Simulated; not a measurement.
# Co3W: element swaps in one structure, part 4 of 4

What happens to the structure of Co3W under Co → Ir? Each swap replaces an element on all its sites; cell and atoms are relaxed again.

DFT PBEsol, scalar-relativistic, plane waves, PAW. Earlier steps stand in the parts before.

## (6) A run with other settings

input.yaml reads:

```yaml
crystal:
  lattice:
    - [5.4886827659, 0.0, 0.0]
    - [-2.7443413829, 4.7533387086, 0.0]
    - [0.0, 0.0, 4.3833349422]
  atoms:
    - { symbol: Ir, position: [0.8337735726, 0.6675471451, 0.25] }
    - { symbol: Ir, position: [0.1662264274, 0.8337735726, 0.75] }
    - { symbol: Ir, position: [0.3324528549, 0.1662264274, 0.25] }
    - { symbol: Ir, position: [0.1662264274, 0.3324528549, 0.75] }
    - { symbol: Ir, position: [0.8337735726, 0.1662264274, 0.25] }
    - { symbol: Ir, position: [0.6675471451, 0.8337735726, 0.75] }
    - { symbol: W, position: [0.3333333333, 0.6666666667, 0.25] }
    - { symbol: W, position: [0.6666666667, 0.3333333333, 0.75] }
basis:
  ecutwfc: 420
kpoints:
  mp_grid: { grid: [6, 6, 8] }
hamiltonian:
  xc: pbesol
scf:
  occupations: { method: gaussian, width: 0.1 }
  max_iter: 80
output:
  forces: true
  eigenvalues: true
  stress: true
magnetization:
  spin_polarized: true
  initial_magnetization: 1
```

Run with:

```sh
$ dft run input.yaml --threads 2 --pin off --max-ram 5120MiB --backend cpu --events-out ev --progress --plain --runs-dir out
```

The program printed, cut to the lines that bear on the results:

```text
Warning: RAYON_NUM_THREADS=2 ignored (pool sized by the plan → 2); use --threads N
[...]
Pseudopotentials: kind: paw
Pseudopotential: Ir, paw, valence charge 17, recommended cutoff 420 eV (normal), Ir.paw
Pseudopotential: W, paw, valence charge 14, recommended cutoff 420 eV (normal), W.paw
Functional definition: PBEsol
[...]
Crystal: 8 atoms, lattice volume = 114.359 Å³
Basis set: ecut = 420 eV, 2253 PW (Γ), exchange–correlation on 80×80×60 points (8 copies of the dense FFT grid, shifted against one another)
[...]
WARN: the starting moments were not kept: the SCF closed with an absolute magnetisation of 1.6e-7 μB, where they sum to 1 μB in size (8 sites). That is at most 0.1 of that sum. Measured as dr2_m measures the in/out step, that magnetisation stands 1.6e-15 eV from none, at or under the [...]
  atom   2  Ir     0.00093554    -0.00054014    -0.00000000
  atom   3  Ir     0.00093554     0.00054014     0.00000000
  atom   4  Ir     0.00000000     0.00108027    -0.00000000
  atom   5  Ir    -0.00093554     0.00054014     0.00000000
  atom   6  Ir    -0.00093554    -0.00054014    -0.00000000
  atom   7  W     -0.00000000    -0.00000000    -0.00000000
  atom   8  W      0.00000000     0.00000000     0.00000000
[...]
--- Stress (GPa, compression-positive) ---
       -0.000309       0.000000       0.000000
        0.000000      -0.000309       0.000000
        0.000000       0.000000      -0.017822
  P = ⅓ Tr σ = -0.0061 GPa (-0.061 kbar)
--- Band table (eV; the first three rows and the last of 70) ---
[...]
```

It took 28 s on 2 threads of Arm Neoverse V1, shared host; peak memory 0.73 GiB.

## (7) A look at that input

This run ends as converged, with warnings (seeded moment not kept). Its log warns: «the starting moments were not kept: the SCF closed with an absolute magnetisation of 1.6e-7 μB, where they sum to 1 μB in size (8 sites) ...»

In the input, magnetization.spin_polarized is true; magnetization.initial_magnetization is 1. A typed moment is only a start; here the run ends at the energy of the run without it (within 1 meV an atom), so the result stands.

No remedy is needed.

```tsv
run	ending	energy change	pressure (GPa)	gap (eV)	force (eV/Å)	cycles	time
step 5	converged	0	0.0	0.00	0.00	-	40 s
altered	converged	0.0 meV/atom	0.0	0.00	0.00	11	28 s
```

With the changed spin polarisation the energy stays within 0.5 meV/atom: no moment survives, so both runs end on the same non-magnetic state.

## (8) The crystals compared

Lengths are those of the vectors of the cell that was run:

```tsv
swap	formula	volume (Å³/atom)	a (Å)	b (Å)	c (Å)	gap (eV)	space group	ΔH_f (eV/atom)	moment (μB/cell)
none	Co3W	11.15	5.046	5.046	4.045	metal	P6_3/mmc (194)	-0.136	1.53
Co → Ir	Ir3W	14.29	5.489	5.489	4.383	metal	P6_3/mmc (194)	-0.365	0.00
```

Lengths are those of the computed cell. ΔH_f is taken against the elements in their standard states, computed with the same functional; temperature and zero-point motion are left out.

## (9) What came out

What follows sums up all 4 parts.

| quantity | value |
| --- | --- |
| Co → Ir (Ir3W) | 14.29 Å³/atom, gap none (metal), ΔH_f -0.36 eV/atom |
| step 6, run with spin_polarized true, initial_magnetization 1 (against step 5) | converged, 11 SCF cycles |

What this shows: Co → Ir changes the volume per atom by +28.2 %. Some of these crystals carry a moment and others none; one magnetic start was tried for each, so other orders may lie lower. Both are metals at this level. Ir3W has the lowest formation energy in this structure (-0.36 eV/atom). A negative value alone does not show stability: other structures and competing compounds were not computed. The runs treat Ir, W without spin-orbit coupling.
